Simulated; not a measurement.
# LiIn: stress in a strained cell

LiIn is deformed so: equal xy, yz and zx engineering shear strains of +2 %. What stress and forces result, by LAPW, PAW and all-electron datasets made for the crystal?

Program: an electronic-structure code. Level of theory: DFT PBEsol, scalar-relativistic. These are calculated values, not measurements.

### 1 The structure to begin with

The structure is cubic, space group Fd-3m (No. 227). Conventional cell: a = 6.786 Å, b = 6.786 Å, c = 6.786 Å, α = 90.00°, β = 90.00°, γ = 90.00°. Li (site symmetry -43m) has 4 In at 2.94 Å and 4 Li at 2.94 Å in its first shell of neighbours. Around In (site symmetry -43m) lie 4 Li at 2.94 Å and 4 In at 2.94 Å.

As a file:

```cif
data_structure
_symmetry_space_group_name_H-M 'Fd-3m:1'
_symmetry_Int_Tables_number 227
_cell_length_a 6.7860
_cell_length_b 6.7860
_cell_length_c 6.7860
_cell_angle_alpha 90.000
_cell_angle_beta 90.000
_cell_angle_gamma 90.000
_cell_volume 312.49
loop_
_atom_site_label
_atom_site_type_symbol
_atom_site_symmetry_multiplicity
_atom_site_Wyckoff_symbol
_atom_site_fract_x
_atom_site_fract_y
_atom_site_fract_z
_atom_site_occupancy
Li1 Li 8 b 0.00000 0.00000 0.50000 1
In1 In 8 a 0.50000 0.00000 0.50000 1
```

The file gives the conventional cell by its symmetry; the runs use the cell typed in the input.

Atoms are numbered in the order of the input: Li1, Li2, In3, In4.

### 2 After the deformation

Space group Fd-3m before, R-3m after.

### 3 Full-potential LAPW

File input.yaml:

```yaml
crystal:
  lattice:
    - [0.06786, 3.42693, 3.42693]
    - [3.42693, 0.06786, 3.42693]
    - [3.42693, 3.42693, 0.06786]
  atoms:
    - { symbol: Li, position: [0.0, 0.0, 0.0] }
    - { symbol: Li, position: [0.25, 0.25, 0.25] }
    - { symbol: In, position: [0.5, 0.5, 0.5] }
    - { symbol: In, position: [0.75, 0.75, 0.75] }
kpoints:
  mp_grid: { grid: [9, 9, 9] }
  band_path:
    path:
      - [0.0, 0.0, 0.0]
      - [0.5, 0.5, 0.5]
      - [0.2451701269, 0.5, 0.7548298731]
      - [-0.2451701269, 0.2451701269, 0.5]
      - [0.0, 0.0, 0.5]
      - [0.0, 0.0, 0.0]
      - [-0.3725850634, 0.0, 0.3725850634]
      - [0.0, 0.3725850634, 0.6274149366]
      - [0.0, 0.5, 0.5]
    npoints: 5
scf:
  occupations: { method: fermi_dirac, width: 0.03 }
hamiltonian:
  xc: pbesol
  pseudopotentials: { kind: all_electron, lapw: { basis_error: 0.001 } }
output:
  forces: true
  stress: true
  eigenvalues: true
```

Launch:

```sh
$ dft run input.yaml --threads 1 --pin off --max-ram 4096MiB --backend cpu --events-out ev --progress --plain --runs-dir out
```

Standard output:

```text
LAPW: plane waves up to 7.836 Å⁻¹, error target 1.0e-3 eV per atom; small_component_spin mean_spin; Li in spheres of 1.459 Å, 3 of its electrons in bands, Dirac shells []; In in spheres of 1.459 Å, 21 of its electrons in bands, Dirac shells []
Engine: dft
Pseudopotentials: kind: all_electron
Pseudopotential: Li, LAPW, valence charge 3, Koelling and Harmon's equation, gaussian nucleus
Pseudopotential: In, LAPW, valence charge 21, Koelling and Harmon's equation, gaussian nucleus
Functional definition: PBEsol
  exchange = pbesol_x
  correlation = pbesol_c
Crystal: 4 atoms, lattice volume = 78.100 Å³
Basis set: ecut = 233.94521016923784 eV, 621 PW (Γ), FFT grids on a1−a3, a2−a3, a3, exchange–correlation at level 2
Bands: 29, of which v1, the nominal top of the filled ones, is band 24 counted from 1 (23 counted from 0)
Symmetry: 12 space group operations
Space group: R-3m (ITA 166), of the structure as read, at distance tolerance 4.3e-5 Å
k-points: 85 of 729
Non-local potential: Li, projectors of the file, none
Non-local potential: In, projectors of the file, none
Initial density: superposition of atomic densities (chi_scale 0.1, normalization cell, long waves kept (reshape's long-wave potential 0.00 eV rms))
Initial wavefunctions: plane waves of lowest kinetic energy (no species holds an atomic orbital)
Functional: x = pbesol(κ = 0.804, μ = 0.12345679012345678), c = pbesol(β = 0.046)
iter 1 solved again at ethr=1.52e-4 eV; its pass at ethr=1.00e-1 eV (dr2=7.28e-2 eV) is discarded
SCF iter   1: F=—  HF=-320354.515299 eV  |F-HF|=—  |Δ(HF+E_count)|=         —  Δρ=1.09e-2  dr2=7.28e-2  ethr=1.52e-4  ⟨swp⟩=3.0  Hψ=16964  notcnv=0
preconditioner: auto → Kerker (q_TF=auto, 2.516 Å⁻¹)  [metal: Δε(μ)=0.023 eV  Ē_g=14.178 eV  σ=0.030 eV  W_gap=0.19  n_scr=14 (ndim 8)  ℏωp=22.2 eV  f_vac=0.000  D(μ)=1.11/eV (n_scr^D=2)]
SCF iter   2: F=—  HF=-320354.329060 eV  |F-HF|=—  |Δ(HF+E_count)|=   1.86e-1  Δρ=5.81e-3  dr2=2.36e-2  ethr=1.52e-4  ⟨swp⟩=3.0  Hψ=7705  notcnv=0
SCF iter   3: F=—  HF=-320354.316628 eV  |F-HF|=—  |Δ(HF+E_count)|=   1.24e-2  Δρ=4.03e-3  dr2=1.25e-2  ethr=4.92e-5  ⟨swp⟩=2.0  Hψ=6926  notcnv=0
SCF iter   4: F=—  HF=-320354.315429 eV  |F-HF|=—  |Δ(HF+E_count)|=         —  Δρ=1.55e-3  dr2=2.92e-3  ethr=2.60e-5  ⟨swp⟩=2.0  Hψ=6938  notcnv=0
the basis was enlarged: its passes take 149.2 KiB over the memory plan, 1 of 1 planned eigensolver slots
iter 5 solved again at ethr=2.82e-7 eV; its pass at ethr=6.08e-6 eV (dr2=1.35e-4 eV) is discarded
SCF iter   5: F=—  HF=-320354.315338 eV  |F-HF|=—  |Δ(HF+E_count)|=   9.09e-5  Δρ=3.16e-4  dr2=1.35e-4  ethr=2.82e-7  ⟨swp⟩=2.0  Hψ=12028  notcnv=0
SCF iter   6: F=—  HF=-320354.315318 eV  |F-HF|=—  |Δ(HF+E_count)|=   2.01e-5  Δρ=8.82e-5  dr2=6.97e-6  ethr=2.80e-7  ⟨swp⟩=2.0  Hψ=6932  notcnv=0
SCF iter   7: F=—  HF=-320354.315318 eV  |F-HF|=—  |Δ(HF+E_count)|=   2.27e-7  Δρ=3.03e-5  dr2=1.31e-6  ethr=1.45e-8  ⟨swp⟩=2.0  Hψ=6932  notcnv=0
SCF iter   8: F=—  HF=-320354.315318 eV  |F-HF|=—  |Δ(HF+E_count)|=   1.80e-7  Δρ=7.31e-6  dr2=1.12e-7  ethr=2.73e-9  ⟨swp⟩=2.0  Hψ=6932  notcnv=0
SCF iter   9: F=-320354.315318 eV  HF=-320354.315318 eV  |F-HF|=1.62e-8  |Δ(HF+E_count)|=   3.35e-8  Δρ=3.12e-6  dr2=1.79e-8  ethr=2.34e-10  ⟨swp⟩=2.0  Hψ=6934  notcnv=0
SCF 1 converged in 9 iterations: F = -320354.315318 eV  dr2 = 1.79e-8
NSCF: frozen V_eff on 41 k-points
SCF converged after 9 iterations
Free energy (F): -320354.315318 eV
Harris-Foulkes:  -320354.315318 eV  (|F-HF|=1.62e-8)
Internal energy: -320354.312404 eV  (E = F + TS)
E sigma→0 (E₀):  -320354.313861 eV
Entropy (-TS):   -0.002913 eV (-0.728 meV/atom)
Fermi energy:    10.536478 eV
--- Per-component energies (eV) ---
  E_band       = -1368.777673
  E_kinetic    = 336198.630395
  E_xc         = -8658.917565
  E_electrostatic = -647894.025234  (all electrons and nuclei)
  E_smearing   = -0.002913  (= −TS)
  E_closure    = 0.000000  (closes the sum)
  E_atoms      = -320343.256355  (free atoms, spherical and without spin; not in F)
  Σ components = -320354.315318   (vs F -320354.315318, Δ=0.00e0)
  Basis errors (estimates in eV, not in F): energy 1.3e-4 per atom: plane waves 1.2e-4 (6.3e-5 summed), levels above the bands 6.3e-48, relativity 9.0e-9, radial functions 1.3e-5, core shells 3.8e-8; eigenvalues (radial functions only) 4.7e-7; not estimated: angular momenta, meshes, grids; target (lapw.basis_error) 1.0e-3; muffin-tin radii Li 1.459 Å, In 1.459 Å
--- Forces (eV/Å), atoms counted from 1 ---
  atom   1  Li    -0.00165875    -0.00165875    -0.00165875
  atom   2  Li     0.00165875     0.00165875     0.00165875
  atom   3  In     0.04050805     0.04050805     0.04050805
  atom   4  In    -0.04050805    -0.04050805    -0.04050805
  max |Σ_I F_I| component: 1.39e-17 eV/Å
--- Stress (GPa, compression-positive) ---
       -0.054464      -0.578672      -0.578672
       -0.578672      -0.054464      -0.578672
       -0.578672      -0.578672      -0.054464
  P = ⅓ Tr σ = -0.0545 GPa (-0.545 kbar)
--- Band table (eV; the first three rows and the last of 85) ---
  k-point 0: bands = ["-105.2325", "-105.2297", "-63.7536", "-63.7531", "-63.7531", "-63.7423", "-63.7378", "-63.7378", "-36.3389", "-36.3188", "-4.6744", "-4.6744", "-4.6157", "-4.6042", "-4.6042", "-4.2675", "-4.2234", "-4.2234", "-4.1731", "-4.1731", "1.2358", "10.9730", "11.0845", "11.2888", "11.2888", "11.5910", "11.7062", "11.7062", "13.9065"]
  k-point 1: bands = ["-105.2324", "-105.2298", "-63.7537", "-63.7532", "-63.7530", "-63.7422", "-63.7380", "-63.7377", "-36.3384", "-36.3193", "-4.6867", "-4.6744", "-4.6362", "-4.5847", "-4.5761", "-4.2718", "-4.2372", "-4.2303", "-4.1681", "-4.1632", "1.3477", "9.4113", "10.5505", "10.7506", "11.1499", "12.1149", "12.3056", "13.2838", "13.6584"]
  k-point 2: bands = ["-105.2323", "-105.2300", "-63.7540", "-63.7535", "-63.7526", "-63.7418", "-63.7384", "-63.7374", "-36.3371", "-36.3206", "-4.7022", "-4.6769", "-4.6443", "-4.5522", "-4.5493", "-4.2776", "-4.2593", "-4.2444", "-4.1610", "-4.1497", "1.6777", "7.6464", "10.0944", "10.2323", "10.8722", "12.3283", "12.3386", "13.7040", "14.0714"]
  k-point 84: bands = ["-105.2320", "-105.2303", "-63.7543", "-63.7539", "-63.7507", "-63.7447", "-63.7372", "-63.7370", "-36.3344", "-36.3232", "-4.7227", "-4.7171", "-4.5900", "-4.5343", "-4.5265", "-4.3100", "-4.2718", "-4.2592", "-4.1343", "-4.1279", "2.7843", "4.9928", "8.7163", "9.5145", "11.1712", "12.2218", "12.3864", "14.7059", "16.0135"]
```

It took 52 s on 1 thread of Arm Neoverse V2, shared host; peak memory 0.65 GiB.

This run gives: pressure -0.05 GPa; no gap; largest force 0.070 eV/Å.

### 4 PAW on the default files

File input.yaml:

```yaml
crystal:
  lattice:
    - [0.06786, 3.42693, 3.42693]
    - [3.42693, 0.06786, 3.42693]
    - [3.42693, 3.42693, 0.06786]
  atoms:
    - { symbol: Li, position: [0.0, 0.0, 0.0] }
    - { symbol: Li, position: [0.25, 0.25, 0.25] }
    - { symbol: In, position: [0.5, 0.5, 0.5] }
    - { symbol: In, position: [0.75, 0.75, 0.75] }
kpoints:
  mp_grid: { grid: [9, 9, 9] }
scf:
  occupations: { method: fermi_dirac, width: 0.03 }
hamiltonian:
  xc: pbesol
  pseudopotentials: { kind: paw }
output:
  forces: true
  stress: true
  eigenvalues: true
  efg: { contact_densities: true }
  write_density: true
  write_potential: true
  elf: true
  volumetric_format: npy
```

Launch:

```sh
$ dft run input.yaml --threads 1 --pin off --max-ram 4096MiB --backend cpu --events-out ev --progress --plain --runs-dir out
```

Standard output:

```text
In: output.efg is read without spin–orbit coupling, which moves field gradients at and beside such atoms by some per cent and up to a factor of two; PAW files take it under magnetization.noncollinear and magnetization.spin_orbit
[... 1 set-up line as earlier in the session ...]
Pseudopotentials: kind: paw
Pseudopotential: Li, paw, valence charge 3, recommended cutoff 420 eV (normal)
Pseudopotential: In, paw, valence charge 13, recommended cutoff 420 eV (normal)
[... 3 set-up lines as earlier in the session ...]
Crystal: 4 atoms, lattice volume = 78.100 Å³
Basis set: ecut = 420 eV, 1495 PW (Γ), exchange–correlation on 72×72×72 points (8 copies of the dense FFT grid, shifted against one another)
Bands: 20, of which v1, the nominal top of the filled ones, is band 16 counted from 1 (15 counted from 0)
[... 2 set-up lines as earlier in the session ...]
k-points: 85 of 729
Non-local potential: Li, projectors of the file, l = 0: 3, l = 1: 2, l = 2: 1
Non-local potential: In, projectors of the file, l = 0: 2, l = 1: 2, l = 2: 2, l = 3: 2
PAW form: soft (Blöchl's): semilocal exchange-correlation on the pseudo side does not see the compensation charge
PAW frozen core: In, regenerated for the run's functional, and the local potential with it (the file was generated under x = pbe(κ = 0.804, μ = 0.2195149727645171), c = pbe(β = 0.06672455060314922))
PAW one-centre angular grid: Li, 110 points (default); XC on 64 Gauss nodes
PAW one-centre angular grid: In, 590 points (default); XC on 64 Gauss nodes
Initial density: superposition of atomic densities (neutral atoms: chi_scale 0, normalization atom), corrected by the library's trained network
Initial wavefunctions: pseudopotential atomic-orbital guess
[... 1 set-up line as earlier in the session ...]
SCF iter   1: F=—  HF=-11458.011832 eV  |F-HF|=—  |Δ(HF+E_count)|=         —  Δρ=3.52e-3  dr2=5.48e-3  ethr=1.77e-3  ⟨swp⟩=5.9  Hψ=8549  notcnv=0
preconditioner: auto → Kerker (q_TF=auto, 2.351 Å⁻¹)  [metal: Δε(μ)=0.018 eV  Ē_g=14.216 eV  σ=0.030 eV  W_gap=0.15  n_scr=14 (ndim 8)  ℏωp=22.2 eV  f_vac=0.000  D(μ)=1.05/eV (n_scr^D=0)]
SCF iter   2: F=—  HF=-11458.009090 eV  |F-HF|=—  |Δ(HF+E_count)|=   2.74e-3  Δρ=1.94e-3  dr2=2.16e-3  ethr=1.71e-5  ⟨swp⟩=2.3  Hψ=3135  notcnv=0
SCF iter   3: F=—  HF=-11458.008618 eV  |F-HF|=—  |Δ(HF+E_count)|=   4.72e-4  Δρ=3.91e-4  dr2=1.58e-4  ethr=6.75e-6  ⟨swp⟩=2.3  Hψ=2862  notcnv=0
SCF iter   4: F=—  HF=-11458.008590 eV  |F-HF|=—  |Δ(HF+E_count)|=   2.84e-5  Δρ=2.64e-4  dr2=7.64e-5  ethr=4.93e-7  ⟨swp⟩=2.0  Hψ=2772  notcnv=0
SCF iter   5: F=—  HF=-11458.008568 eV  |F-HF|=—  |Δ(HF+E_count)|=   2.20e-5  Δρ=8.23e-5  dr2=9.03e-6  ethr=2.39e-7  ⟨swp⟩=3.0  Hψ=2927  notcnv=0
SCF iter   6: F=—  HF=-11458.008564 eV  |F-HF|=—  |Δ(HF+E_count)|=   3.80e-6  Δρ=2.06e-5  dr2=2.40e-7  ethr=2.82e-8  ⟨swp⟩=2.0  Hψ=2888  notcnv=0
SCF iter   7: F=-11458.008564 eV  HF=-11458.008564 eV  |F-HF|=3.63e-9  |Δ(HF+E_count)|=   6.31e-8  Δρ=3.23e-6  dr2=8.38e-9  ethr=3.13e-10  ⟨swp⟩=9.0  Hψ=12023  notcnv=0
SCF 1 converged in 7 iterations: F = -11458.008564 eV  dr2 = 8.38e-9
SCF converged after 7 iterations
Free energy (F): -11458.008564 eV
Harris-Foulkes:  -11458.008564 eV  (|F-HF|=3.63e-9)
Internal energy: -11458.005653 eV  (E = F + TS)
E sigma→0 (E₀):  -11458.007108 eV
Entropy (-TS):   -0.002911 eV (-0.728 meV/atom)
Fermi energy:    8.388095 eV
--- Per-component energies (eV) ---
  E_band       = -251.703121
  E_kinetic    = 531.377195
  E_local      = -2714.996606  (includes V_loc(G=0)·N_el)
  E_nonlocal   = 667.831842
  E_hartree    = 1059.912067
  E_xc         = -449.595284
  E_vxc        = -229.183714  (∫ρ·V_xc dr)
  E_paw        = -8205.429114  (= ΣΔE_a)
  E_vpaw       = -626.558544  (= ΣTr[D̂ρ^β])
  E_aug_tail   = 0.000081  (compensation charges beyond the density's cutoff)
  E_ewald      = -2347.577640
  E_core_change = 0.471805  (= ΣΔE_core)
  E_smearing   = -0.002911  (= −TS)
  E_closure    = -0.000000  (closes the sum)
  Σ components = -11458.008564   (vs F -11458.008564, Δ=0.00e0)
--- Forces (eV/Å), atoms counted from 1 ---
  atom   1  Li    -0.00162803    -0.00162803    -0.00162803
  atom   2  Li     0.00162803     0.00162803     0.00162803
  atom   3  In     0.04048693     0.04048693     0.04048693
  atom   4  In    -0.04048693    -0.04048693    -0.04048693
  max |Σ_I F_I| component: 6.94e-18 eV/Å
--- Stress (GPa, compression-positive) ---
       -0.060486      -0.578803      -0.578803
       -0.578803      -0.060486      -0.578803
       -0.578803      -0.578803      -0.060486
  P = ⅓ Tr σ = -0.0605 GPa (-0.605 kbar)
--- PAW observables at the nuclei: V_zz in 10²¹ V/m², potentials from the cell's mean, atoms counted from 1 ---
  atom   1  Li V_zz =    +0.006357   η = 0.0000   by run symmetry: allowed
            electrostatic potential = -169.421121 V   contact ρ = 92.956399 e/Å³
  atom   2  Li V_zz =    +0.006357   η = 0.0000   by run symmetry: allowed
            electrostatic potential = -169.421121 V   contact ρ = 92.956399 e/Å³
  atom   3  In V_zz =    +2.286179   η = 0.0000   by run symmetry: allowed
            electrostatic potential = -7936.754803 V   contact ρ = 1131377.129796 e/Å³
  atom   4  In V_zz =    +2.286179   η = 0.0000   by run symmetry: allowed
            electrostatic potential = -7936.754803 V   contact ρ = 1131377.129796 e/Å³
--- Band table (eV; the first three rows and the last of 85) ---
  k-point 0: bands = ["-38.4696", "-38.4495", "-6.8290", "-6.8290", "-6.7705", "-6.7587", "-6.7587", "-6.4225", "-6.3782", "-6.3782", "-6.3279", "-6.3279", "-0.9127", "8.8249", "8.9357", "9.1399", "9.1399", "9.4426", "9.5574", "9.5574"]
  k-point 1: bands = ["-38.4691", "-38.4499", "-6.8413", "-6.8290", "-6.7909", "-6.7393", "-6.7307", "-6.4268", "-6.3920", "-6.3851", "-6.3230", "-6.3181", "-0.8008", "7.2629", "8.4018", "8.6018", "9.0015", "9.9661", "10.1567", "11.1355"]
  k-point 2: bands = ["-38.4678", "-38.4512", "-6.8568", "-6.8315", "-6.7990", "-6.7068", "-6.7039", "-6.4325", "-6.4142", "-6.3993", "-6.3160", "-6.3046", "-0.4707", "5.4980", "7.9458", "8.0836", "8.7239", "10.1796", "10.1898", "11.5557"]
  k-point 84: bands = ["-38.4651", "-38.4539", "-6.8773", "-6.8717", "-6.7447", "-6.6889", "-6.6811", "-6.4649", "-6.4266", "-6.4140", "-6.2893", "-6.2829", "0.6362", "2.8441", "6.5679", "7.3660", "9.0227", "10.0729", "10.2379", "12.5588"]
```

Wall time 12 s (1 thread of Arm Neoverse V2, shared host); peak memory 0.45 GiB.

This run gives: pressure -0.06 GPa; no gap; largest force 0.070 eV/Å; Vzz Li1 0.01 (η = 0.00), In3 2.29 (η = 0.00) (10²¹ V/m²).

The fields are shown in the conventional cell of this run's space group, carried over from its grid by interpolation.

Density in a lattice plane of the grid's cell (edges 4.75 and 11.99 Å, at 0.000 of the third edge), which holds Li and In.

Ten even steps from '0' (0.04 e/Å³) to '9' (12.27 e/Å³):
```
0000000000
0000000000
0000000000
2100000001
9400000004
2100000001
0000000000
0000000000
2100000001
9400000004
2100000001
0000000000
0000000000
0000000000
7100000001
0000000000
0000000000
0000000000
0000000000
7100000001
```
Columns run along the first of these edges and rows up along the second, over one cell in 10 and 20 even steps from the bottom left corner. Atoms in the plane (fractional): Li at (0.00, 0.00), Li at (1.00, 0.25), In at (1.00, 0.50), In at (1.00, 0.75).

ELF in the same plane.

Ten even steps from '0' (0.00) to '9' (1.00):
```
2012333210
2233343332
2234333432
1224434422
0023434320
1223323322
2333212333
2343212343
1223323322
0023434320
1224434422
2234333432
2233343332
2012333210
9603333306
2014434410
0134444431
0134444431
2014434410
9603333306
```
Columns run along the first of these edges and rows up along the second, over one cell in 10 and 20 even steps from the bottom left corner. Atoms in the plane (fractional): Li at (0.00, 0.00), Li at (1.00, 0.25), In at (1.00, 0.50), In at (1.00, 0.75).

Both are smooth fields of the valence electrons: close to the nuclei they are not physical.

Maxima of ELF outside the ion cores: 0.45 between the atoms, 1.6 Å from In.

(Part 1 of 2 ends here.)
